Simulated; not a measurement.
# CH₃Ga (triplet): PBE, r2SCAN, B97M-V, PBE0, B3LYP over vertical spin and charge gaps and displaced geometries, cc-pVDZ

How well do these functionals follow the top wave-function level for CH₃Ga (triplet) over vertical spin and charge gaps and displaced geometries?

Program: an electronic-structure code, Gaussian basis. Level of theory: cc-pVDZ, all electrons in the functionals. These are calculated values, not measurements.

To be run: PBE, r2SCAN, B97M-V, PBE0, B3LYP, at charge 0, triplet; charge 0, singlet; charge 0, quintet; charge 1, doublet; charge 1, quartet; displaced geometry v1; displaced geometry v2 (not every functional at every point).

27 further runs of the same task are left out: 1 for a known fault of the program, 11 that didn't finish, 15 set aside as unsound or not needed.

**1. What is computed**

The geometry is a PBE0/def2-TZVP stationary point (not a proven minimum). No spin-orbit coupling is included. The filled d shell of Ga may be among the frozen orbitals whatever the setting's name suggests; the logs give the count.

5 atoms, charge 0, spin multiplicity 3.

Atoms are counted from 1 here; the program's logs count them from 0.

Bond lengths: C1–Ga2 1.956 Å, C1–H3 1.090 Å, C1–H4 1.087 Å, Ga2–H5 1.596 Å. Angles: Ga2–C1–H3 122.8°, Ga2–C1–H4 123.5°, H3–C1–H4 113.7°, C1–Ga2–H5 119.5°.

No dispersion term is added; B97M-V holds VV10 nonlocal correlation. B3LYP takes the VWN-RPA correlation.

The geometry shown and the zero of energy belong to the point charge 0, triplet. The yardstick, UCCSDT(Q), and other wave-function levels (R restricted, U unrestricted, valence and pair active spaces) come from earlier runs.

**2. PBE, charge 0, triplet**

File in.yaml:

```yaml
crystal:
  periodic: [false, false, false]
  atoms:
    - {symbol: C, position_ang: [0.000000, 0.082980, 1.625733]}
    - {symbol: Ga, position_ang: [0.000000, -0.036718, -0.326926]}
    - {symbol: H, position_ang: [0.000000, 1.033629, 2.158538]}
    - {symbol: H, position_ang: [0.000000, -0.785147, 2.279606]}
    - {symbol: H, position_ang: [0.000000, 1.302631, -1.195794]}
basis:
  gaussian: {orbitals: cc-pVDZ}
magnetization: {spin_polarized: true, initial_magnetization: 2}
hamiltonian: {xc: {name: PBE}}
output: {orbitals: {seedname: orbitals}}
```

Started as:

```
> dft run in.yaml --threads 1 --pin off --events-out ev --progress --plain --max-ram 2393MiB
```

Log, cut to the lines that bear on the results:

```text
Functional definition: PBE
  name "PBE"
  cite "Perdew, Burke & Ernzerhof, Phys. Rev. Lett. 77, 3865 (1996) doi:10.1103/PhysRevLett.77.3865"
  parent pbe
[...]
732 factors; their error is unknown
[...]
mean field -53450.22973073 eV, -1964.2597127375 hartree, gradient 2.6e-5 eV, S^2 2.003379; 0 other end points of the search recorded, 0 dependent functions left out
reference -53450.22976688 eV, -1964.2597140658 hartree; 21, 19 occupied and 35, 37 virtual orbitals, 732 factors
Total energy: -53450.22976688 eV, -1964.2597140658 hartree
```

Wall time 1.5 s (1 thread of Arm Neoverse V2, shared host).

From the report: ⟨S²⟩ of the determinant 2.003 (pure triplet: 2.00).

**3. PBE, charge 0, singlet**

Edit in.yaml of step 2 so:

```diff
@@ -10,3 +10,3 @@
   gaussian: {orbitals: cc-pVDZ}
-magnetization: {spin_polarized: true, initial_magnetization: 2}
+magnetization: {spin_polarized: true, initial_magnetization: 0}
 hamiltonian: {xc: {name: PBE}}
```

The command is unchanged.

Log, cut to the lines that bear on the results:

```text
Functional definition: PBE
  name "PBE"
  cite "Perdew, Burke & Ernzerhof, Phys. Rev. Lett. 77, 3865 (1996) doi:10.1103/PhysRevLett.77.3865"
  parent pbe
[...]
732 factors; their error is unknown
[...]
mean field -53450.13624670 eV, -1964.2562772628 hartree, gradient 6.6e-6 eV, S^2 1.004487; 7 other end points of the search recorded, 0 dependent functions left out
reference -53450.13628162 eV, -1964.2562785458 hartree; 20, 20 occupied and 36, 36 virtual orbitals, 732 factors
Total energy: -53450.13628162 eV, -1964.2562785458 hartree
```

Wall time 8.5 s (1 thread of Arm Neoverse V2, shared host).

From the report: ⟨S²⟩ of the determinant 1.004 (pure singlet: 0.00). The determinant is far from a pure spin state, so its energy mixes those of several spin states (harmless only where they are near-degenerate, as at dissociation).

From charge 0, triplet: +0.093 eV.

**4. PBE, charge 0, quintet**

Edit in.yaml of step 3 so:

```diff
@@ -10,3 +10,3 @@
   gaussian: {orbitals: cc-pVDZ}
-magnetization: {spin_polarized: true, initial_magnetization: 0}
+magnetization: {spin_polarized: true, initial_magnetization: 4}
 hamiltonian: {xc: {name: PBE}}
```

Same command.

Log, cut to the lines that bear on the results:

```text
Functional definition: PBE
  name "PBE"
  cite "Perdew, Burke & Ernzerhof, Phys. Rev. Lett. 77, 3865 (1996) doi:10.1103/PhysRevLett.77.3865"
  parent pbe
[...]
732 factors; their error is unknown
[...]
mean field -53445.19703500 eV, -1964.0747645807 hartree, gradient 1.5e-5 eV, S^2 6.007895; 0 other end points of the search recorded, 0 dependent functions left out
reference -53445.19707300 eV, -1964.0747659770 hartree; 22, 18 occupied and 34, 38 virtual orbitals, 732 factors
Total energy: -53445.19707300 eV, -1964.0747659770 hartree
```

It took 1.5 s on 1 thread of Arm Neoverse V2, shared host.

From the report: ⟨S²⟩ of the determinant 6.008 (pure quintet: 6.00).

From charge 0, triplet: +5.033 eV.

**5. PBE, charge 1, doublet**

Edit in.yaml of step 4 so:

```diff
@@ -10,3 +10,4 @@
   gaussian: {orbitals: cc-pVDZ}
-magnetization: {spin_polarized: true, initial_magnetization: 4}
+total_charge: 1
+magnetization: {spin_polarized: true, initial_magnetization: 1}
 hamiltonian: {xc: {name: PBE}}
```

Launched as before.

Log, cut to the lines that bear on the results:

```text
Functional definition: PBE
  name "PBE"
  cite "Perdew, Burke & Ernzerhof, Phys. Rev. Lett. 77, 3865 (1996) doi:10.1103/PhysRevLett.77.3865"
  parent pbe
[...]
732 factors; their error is unknown
[...]
mean field -53442.62293134 eV, -1963.9801680158 hartree, gradient 3.4e-5 eV, S^2 0.756673; 5 other end points of the search recorded, 0 dependent functions left out
reference -53442.62296787 eV, -1963.9801693584 hartree; 20, 19 occupied and 36, 37 virtual orbitals, 732 factors
Total energy: -53442.62296787 eV, -1963.9801693584 hartree
```

Run time: 4.7 s. Hardware: 1 thread of Arm Neoverse V2, shared host.

From the report: ⟨S²⟩ of the determinant 0.757 (pure doublet: 0.75).

From charge 0, triplet: +7.607 eV.

**6. PBE, charge 1, quartet**

Edit in.yaml of step 5 so:

```diff
@@ -11,3 +11,3 @@
 total_charge: 1
-magnetization: {spin_polarized: true, initial_magnetization: 1}
+magnetization: {spin_polarized: true, initial_magnetization: 3}
 hamiltonian: {xc: {name: PBE}}
```

Launched as before.

Log, cut to the lines that bear on the results:

```text
Functional definition: PBE
  name "PBE"
  cite "Perdew, Burke & Ernzerhof, Phys. Rev. Lett. 77, 3865 (1996) doi:10.1103/PhysRevLett.77.3865"
  parent pbe
[...]
732 factors; their error is unknown
[...]
mean field -53439.87380239 eV, -1963.8791393904 hartree, gradient 4.4e-5 eV, S^2 3.759257; 0 other end points of the search recorded, 0 dependent functions left out
reference -53439.87383894 eV, -1963.8791407336 hartree; 21, 18 occupied and 35, 38 virtual orbitals, 732 factors
Total energy: -53439.87383894 eV, -1963.8791407336 hartree
```

Wall time 1.3 s (1 thread of Arm Neoverse V2, shared host).

From the report: ⟨S²⟩ of the determinant 3.759 (pure quartet: 3.75).

From charge 0, triplet: +10.356 eV.

**7. PBE, displaced geometry v1**

File in.yaml:

```yaml
crystal:
  periodic: [false, false, false]
  atoms:
    - {symbol: C, position_ang: [0.001952, 0.096021, 1.636729]}
    - {symbol: Ga, position_ang: [0.001119, -0.039820, -0.327083]}
    - {symbol: H, position_ang: [0.049083, 1.089837, 2.115768]}
    - {symbol: H, position_ang: [-0.053694, -0.791753, 2.266638]}
    - {symbol: H, position_ang: [-0.096078, 1.312204, -1.260251]}
basis:
  gaussian: {orbitals: cc-pVDZ}
magnetization: {spin_polarized: true, initial_magnetization: 2}
hamiltonian: {xc: {name: PBE}}
output: {orbitals: {seedname: orbitals}}
```

The command is unchanged.

Log, cut to the lines that bear on the results:

```text
Functional definition: PBE
  name "PBE"
  cite "Perdew, Burke & Ernzerhof, Phys. Rev. Lett. 77, 3865 (1996) doi:10.1103/PhysRevLett.77.3865"
  parent pbe
[...]
732 factors; their error is unknown
[...]
mean field -53450.22024184 eV, -1964.2593640270 hartree, gradient 3.7e-5 eV, S^2 2.003594; 0 other end points of the search recorded, 0 dependent functions left out
reference -53450.22027798 eV, -1964.2593653551 hartree; 21, 19 occupied and 35, 37 virtual orbitals, 732 factors
Total energy: -53450.22027798 eV, -1964.2593653551 hartree
```

It took 1.5 s on 1 thread of Arm Neoverse V2, shared host.

From the report: ⟨S²⟩ of the determinant 2.004 (pure triplet: 2.00).

From charge 0, triplet: +0.009 eV.

**8. PBE, displaced geometry v2**

File in.yaml:

```yaml
crystal:
  periodic: [false, false, false]
  atoms:
    - {symbol: C, position_ang: [0.138026, 0.078492, 1.616864]}
    - {symbol: Ga, position_ang: [-0.026848, -0.032832, -0.324201]}
    - {symbol: H, position_ang: [0.049772, 1.005091, 2.153083]}
    - {symbol: H, position_ang: [0.132881, -0.868955, 2.292365]}
    - {symbol: H, position_ang: [0.029822, 1.199690, -1.285919]}
basis:
  gaussian: {orbitals: cc-pVDZ}
magnetization: {spin_polarized: true, initial_magnetization: 2}
hamiltonian: {xc: {name: PBE}}
output: {orbitals: {seedname: orbitals}}
```

The command is unchanged.

Log, cut to the lines that bear on the results:

```text
Functional definition: PBE
  name "PBE"
  cite "Perdew, Burke & Ernzerhof, Phys. Rev. Lett. 77, 3865 (1996) doi:10.1103/PhysRevLett.77.3865"
  parent pbe
[...]
732 factors; their error is unknown
[...]
mean field -53450.12605931 eV, -1964.2559028830 hartree, gradient 2.9e-5 eV, S^2 2.003531; 0 other end points of the search recorded, 0 dependent functions left out
reference -53450.12609584 eV, -1964.2559042254 hartree; 21, 19 occupied and 35, 37 virtual orbitals, 732 factors
Total energy: -53450.12609584 eV, -1964.2559042254 hartree
```

It took 1.5 s on 1 thread of Arm Neoverse V2, shared host.

From the report: ⟨S²⟩ of the determinant 2.004 (pure triplet: 2.00).

From charge 0, triplet: +0.104 eV.

**9. r2SCAN, charge 0, triplet**

File in.yaml:

```yaml
crystal:
  periodic: [false, false, false]
  atoms:
    - {symbol: C, position_ang: [0.000000, 0.082980, 1.625733]}
    - {symbol: Ga, position_ang: [0.000000, -0.036718, -0.326926]}
    - {symbol: H, position_ang: [0.000000, 1.033629, 2.158538]}
    - {symbol: H, position_ang: [0.000000, -0.785147, 2.279606]}
    - {symbol: H, position_ang: [0.000000, 1.302631, -1.195794]}
basis:
  gaussian: {orbitals: cc-pVDZ}
magnetization: {spin_polarized: true, initial_magnetization: 2}
hamiltonian: {xc: {name: r2SCAN}}
output: {forces: true}
```

The command is unchanged.

Log:

```text
Functional definition: r2SCAN
  name "r2SCAN"
  cite "Furness, Kaplan, Ning, Perdew & Sun, J. Phys. Chem. Lett. 11, 8208 (2020) doi:10.1021/acs.jpclett.0c02405"
  cite "Furness, Kaplan, Ning, Perdew & Sun, J. Phys. Chem. Lett. 11, 9248 (2020) doi:10.1021/acs.jpclett.0c03077"
  parent r2scan
  parameter k0 = 0.174
  parameter k1 = 0.065
  parameter a1 = 4.9479
  exchange = r2scan_x(k0 = k0, k1 = k1, a1 = a1)
  correlation = r2scan_c
732 factors; their error is unknown
mean field evaluation 1: about -53455.1023 eV, gradient 2.6e1 eV
mean field evaluation 2: about -53445.1425 eV, gradient 4.2e1 eV
mean field evaluation 4: about -53458.9292 eV, gradient 1.2e0 eV
mean field evaluation 8: about -53458.9436 eV, gradient 3.4e-2 eV
mean field evaluation 16: about -53458.9289 eV, gradient 2.6e-5 eV
mean field -53458.92892099 eV, -1964.5794020828 hartree, gradient 2.6e-5 eV, S^2 2.007158; 0 other end points of the search recorded, 0 dependent functions left out
the calculation of the forces begins
reference -53458.92893430 eV, -1964.5794025721 hartree; 21, 19 occupied and 35, 37 virtual orbitals, 732 factors
Total energy: -53458.92893430 eV, -1964.5794025721 hartree
Atom 0 at     0.000000     0.082980     1.625733 Å, force    -0.000000    -0.011968    -0.383601 eV/Å
Atom 1 at     0.000000    -0.036718    -0.326926 Å, force    -0.000000    -0.008058    -0.083932 eV/Å
Atom 2 at     0.000000     1.033629     2.158538 Å, force    -0.000000     0.346851     0.193029 eV/Å
Atom 3 at     0.000000    -0.785147     2.279606 Å, force     0.000000    -0.318070     0.244796 eV/Å
Atom 4 at     0.000000     1.302631    -1.195794 Å, force     0.000000    -0.008756     0.029708 eV/Å
Dipole moment:    -0.000000    -0.019074     0.201006 e Å
```

It took 4.1 s on 1 thread of Arm Neoverse V2, shared host.

From the report: ⟨S²⟩ of the determinant 2.007 (pure triplet: 2.00).

**10. r2SCAN, charge 0, singlet**

Edit in.yaml of step 9 so:

```diff
@@ -10,4 +10,3 @@
   gaussian: {orbitals: cc-pVDZ}
-magnetization: {spin_polarized: true, initial_magnetization: 2}
+magnetization: {spin_polarized: true, initial_magnetization: 0}
 hamiltonian: {xc: {name: r2SCAN}}
-output: {forces: true}
```

Launched as before.

Log, cut to the lines that bear on the results:

```text
Functional definition: r2SCAN
  name "r2SCAN"
  cite "Furness, Kaplan, Ning, Perdew & Sun, J. Phys. Chem. Lett. 11, 8208 (2020) doi:10.1021/acs.jpclett.0c02405"
  cite "Furness, Kaplan, Ning, Perdew & Sun, J. Phys. Chem. Lett. 11, 9248 (2020) doi:10.1021/acs.jpclett.0c03077"
  parent r2scan
[...]
732 factors; their error is unknown
[...]
mean field -53458.83349199 eV, -1964.5758951318 hartree, gradient 1.3e-5 eV, S^2 1.008413; 6 other end points of the search recorded, 0 dependent functions left out
reference -53458.83350522 eV, -1964.5758956180 hartree; 20, 20 occupied and 36, 36 virtual orbitals, 732 factors
Total energy: -53458.83350522 eV, -1964.5758956180 hartree
```

Run time: 18 s. Hardware: 1 thread of Arm Neoverse V2, shared host.

From the report: ⟨S²⟩ of the determinant 1.008 (pure singlet: 0.00). The determinant is far from a pure spin state, so its energy mixes those of several spin states (harmless only where they are near-degenerate, as at dissociation).

From charge 0, triplet: +0.095 eV.

**11. r2SCAN, charge 0, quintet**

Edit in.yaml of step 10 so:

```diff
@@ -10,3 +10,3 @@
   gaussian: {orbitals: cc-pVDZ}
-magnetization: {spin_polarized: true, initial_magnetization: 0}
+magnetization: {spin_polarized: true, initial_magnetization: 4}
 hamiltonian: {xc: {name: r2SCAN}}
```

Launched as before.

Log, cut to the lines that bear on the results:

```text
Functional definition: r2SCAN
  name "r2SCAN"
  cite "Furness, Kaplan, Ning, Perdew & Sun, J. Phys. Chem. Lett. 11, 8208 (2020) doi:10.1021/acs.jpclett.0c02405"
  cite "Furness, Kaplan, Ning, Perdew & Sun, J. Phys. Chem. Lett. 11, 9248 (2020) doi:10.1021/acs.jpclett.0c03077"
  parent r2scan
[...]
732 factors; their error is unknown
[...]
mean field -53453.96633284 eV, -1964.3970303323 hartree, gradient 7.9e-5 eV, S^2 6.016567; 0 other end points of the search recorded, 0 dependent functions left out
reference -53453.96634592 eV, -1964.3970308128 hartree; 22, 18 occupied and 34, 38 virtual orbitals, 732 factors
Total energy: -53453.96634592 eV, -1964.3970308128 hartree
```

Wall time 3.9 s (1 thread of Arm Neoverse V2, shared host).

From the report: ⟨S²⟩ of the determinant 6.017 (pure quintet: 6.00).

From charge 0, triplet: +4.963 eV.

**12. r2SCAN, charge 1, doublet**

Edit in.yaml of step 11 so:

```diff
@@ -10,3 +10,5 @@
   gaussian: {orbitals: cc-pVDZ}
-magnetization: {spin_polarized: true, initial_magnetization: 4}
+total_charge: 1
+magnetization: {spin_polarized: true, initial_magnetization: 1}
 hamiltonian: {xc: {name: r2SCAN}}
+output: {forces: true}
```

The command is unchanged.

Log:

```text
Functional definition: r2SCAN
  name "r2SCAN"
  cite "Furness, Kaplan, Ning, Perdew & Sun, J. Phys. Chem. Lett. 11, 8208 (2020) doi:10.1021/acs.jpclett.0c02405"
  cite "Furness, Kaplan, Ning, Perdew & Sun, J. Phys. Chem. Lett. 11, 9248 (2020) doi:10.1021/acs.jpclett.0c03077"
  parent r2scan
  parameter k0 = 0.174
  parameter k1 = 0.065
  parameter a1 = 4.9479
  exchange = r2scan_x(k0 = k0, k1 = k1, a1 = a1)
  correlation = r2scan_c
732 factors; their error is unknown
mean field evaluation 1: about -53418.2733 eV, gradient 6.5e1 eV
mean field evaluation 2: about -53223.0252 eV, gradient 1.1e2 eV
mean field evaluation 4: about -53450.2193 eV, gradient 1.0e1 eV
mean field evaluation 8: about -53451.1296 eV, gradient 2.3e-1 eV
mean field evaluation 16: about -53451.1163 eV, gradient 8.5e-4 eV
mean field evaluation 32: about -53448.9945 eV, gradient 1.6e0 eV
mean field -53451.11628245 eV, -1964.2922929121 hartree, gradient 5.2e-5 eV, S^2 0.762361; 5 other end points of the search recorded, 0 dependent functions left out
the calculation of the forces begins
reference -53451.11629587 eV, -1964.2922934052 hartree; 20, 19 occupied and 36, 37 virtual orbitals, 732 factors
Total energy: -53451.11629587 eV, -1964.2922934052 hartree
Atom 0 at     0.000000     0.082980     1.625733 Å, force    -0.000000    -1.794549    -0.629622 eV/Å
Atom 1 at     0.000000    -0.036718    -0.326926 Å, force     0.000000     2.446785     1.540766 eV/Å
Atom 2 at     0.000000     1.033629     2.158538 Å, force     0.000000     0.730439    -0.389337 eV/Å
Atom 3 at     0.000000    -0.785147     2.279606 Å, force     0.000000    -0.320057     0.195736 eV/Å
Atom 4 at     0.000000     1.302631    -1.195794 Å, force     0.000000    -1.062618    -0.717544 eV/Å
Dipole moment:    -0.000000    -0.190364    -0.064725 e Å
```

Run time: 15 s. Hardware: 1 thread of Arm Neoverse V2, shared host.

From the report: ⟨S²⟩ of the determinant 0.762 (pure doublet: 0.75).

From charge 0, triplet: +7.813 eV.

**13. r2SCAN, charge 1, quartet**

Edit in.yaml of step 12 so:

```diff
@@ -11,3 +11,3 @@
 total_charge: 1
-magnetization: {spin_polarized: true, initial_magnetization: 1}
+magnetization: {spin_polarized: true, initial_magnetization: 3}
 hamiltonian: {xc: {name: r2SCAN}}
```

The command is unchanged.

Log:

```text
Functional definition: r2SCAN
  name "r2SCAN"
  cite "Furness, Kaplan, Ning, Perdew & Sun, J. Phys. Chem. Lett. 11, 8208 (2020) doi:10.1021/acs.jpclett.0c02405"
  cite "Furness, Kaplan, Ning, Perdew & Sun, J. Phys. Chem. Lett. 11, 9248 (2020) doi:10.1021/acs.jpclett.0c03077"
  parent r2scan
  parameter k0 = 0.174
  parameter k1 = 0.065
  parameter a1 = 4.9479
  exchange = r2scan_x(k0 = k0, k1 = k1, a1 = a1)
  correlation = r2scan_c
732 factors; their error is unknown
mean field evaluation 1: about -53436.4162 eV, gradient 4.3e1 eV
mean field evaluation 2: about -53383.9181 eV, gradient 7.4e1 eV
mean field evaluation 4: about -53448.0476 eV, gradient 6.7e0 eV
mean field evaluation 8: about -53448.5206 eV, gradient 2.1e-1 eV
mean field evaluation 16: about -53448.5061 eV, gradient 9.6e-5 eV
mean field -53448.50609695 eV, -1964.1963703643 hartree, gradient 2.3e-5 eV, S^2 3.770522; 0 other end points of the search recorded, 0 dependent functions left out
the calculation of the forces begins
reference -53448.50610968 eV, -1964.1963708320 hartree; 21, 18 occupied and 35, 38 virtual orbitals, 732 factors
Total energy: -53448.50610968 eV, -1964.1963708320 hartree
Atom 0 at     0.000000     0.082980     1.625733 Å, force     0.000000     1.709042     2.053590 eV/Å
Atom 1 at     0.000000    -0.036718    -0.326926 Å, force    -0.000000    -2.941222    -0.980857 eV/Å
Atom 2 at     0.000000     1.033629     2.158538 Å, force    -0.000000     0.692619    -0.350027 eV/Å
Atom 3 at     0.000000    -0.785147     2.279606 Å, force    -0.000000    -1.293495    -0.570573 eV/Å
Atom 4 at     0.000000     1.302631    -1.195794 Å, force     0.000000     1.833056    -0.152133 eV/Å
Dipole moment:    -0.000000     0.249231     0.251002 e Å
```

Wall time 3.9 s (1 thread of Arm Neoverse V2, shared host).

From the report: ⟨S²⟩ of the determinant 3.771 (pure quartet: 3.75).

From charge 0, triplet: +10.423 eV.

**14. r2SCAN, displaced geometry v1**

File in.yaml:

```yaml
crystal:
  periodic: [false, false, false]
  atoms:
    - {symbol: C, position_ang: [0.001952, 0.096021, 1.636729]}
    - {symbol: Ga, position_ang: [0.001119, -0.039820, -0.327083]}
    - {symbol: H, position_ang: [0.049083, 1.089837, 2.115768]}
    - {symbol: H, position_ang: [-0.053694, -0.791753, 2.266638]}
    - {symbol: H, position_ang: [-0.096078, 1.312204, -1.260251]}
basis:
  gaussian: {orbitals: cc-pVDZ}
magnetization: {spin_polarized: true, initial_magnetization: 2}
hamiltonian: {xc: {name: r2SCAN}}
output: {forces: true}
```

Launched as before.

Log:

```text
Functional definition: r2SCAN
  name "r2SCAN"
  cite "Furness, Kaplan, Ning, Perdew & Sun, J. Phys. Chem. Lett. 11, 8208 (2020) doi:10.1021/acs.jpclett.0c02405"
  cite "Furness, Kaplan, Ning, Perdew & Sun, J. Phys. Chem. Lett. 11, 9248 (2020) doi:10.1021/acs.jpclett.0c03077"
  parent r2scan
  parameter k0 = 0.174
  parameter k1 = 0.065
  parameter a1 = 4.9479
  exchange = r2scan_x(k0 = k0, k1 = k1, a1 = a1)
  correlation = r2scan_c
732 factors; their error is unknown
mean field evaluation 1: about -53455.1193 eV, gradient 2.6e1 eV
mean field evaluation 2: about -53444.8620 eV, gradient 4.3e1 eV
mean field evaluation 4: about -53458.8949 eV, gradient 1.3e0 eV
mean field evaluation 8: about -53458.9124 eV, gradient 3.7e-2 eV
mean field evaluation 16: about -53458.8975 eV, gradient 5.0e-5 eV
mean field -53458.89751917 eV, -1964.5782480873 hartree, gradient 5.0e-5 eV, S^2 2.007695; 0 other end points of the search recorded, 0 dependent functions left out
the calculation of the forces begins
reference -53458.89753243 eV, -1964.5782485748 hartree; 21, 19 occupied and 35, 37 virtual orbitals, 732 factors
Total energy: -53458.89753243 eV, -1964.5782485748 hartree
Atom 0 at     0.001952     0.096021     1.636729 Å, force     0.064264     0.369656    -0.602373 eV/Å
Atom 1 at     0.001119    -0.039820    -0.327083 Å, force    -0.087245     0.328160    -0.311069 eV/Å
Atom 2 at     0.049083     1.089837     2.115768 Å, force    -0.057330    -0.281472     0.200702 eV/Å
Atom 3 at    -0.053694    -0.791753     2.266638 Å, force     0.012377    -0.018066     0.354283 eV/Å
Atom 4 at    -0.096078     1.312204    -1.260251 Å, force     0.067934    -0.398277     0.358457 eV/Å
Dipole moment:     0.011417    -0.027272     0.217800 e Å
```

Run time: 4 s. Hardware: 1 thread of Arm Neoverse V2, shared host.

From the report: ⟨S²⟩ of the determinant 2.008 (pure triplet: 2.00).

From charge 0, triplet: +0.031 eV.

(Continued in part 2 of 3.)
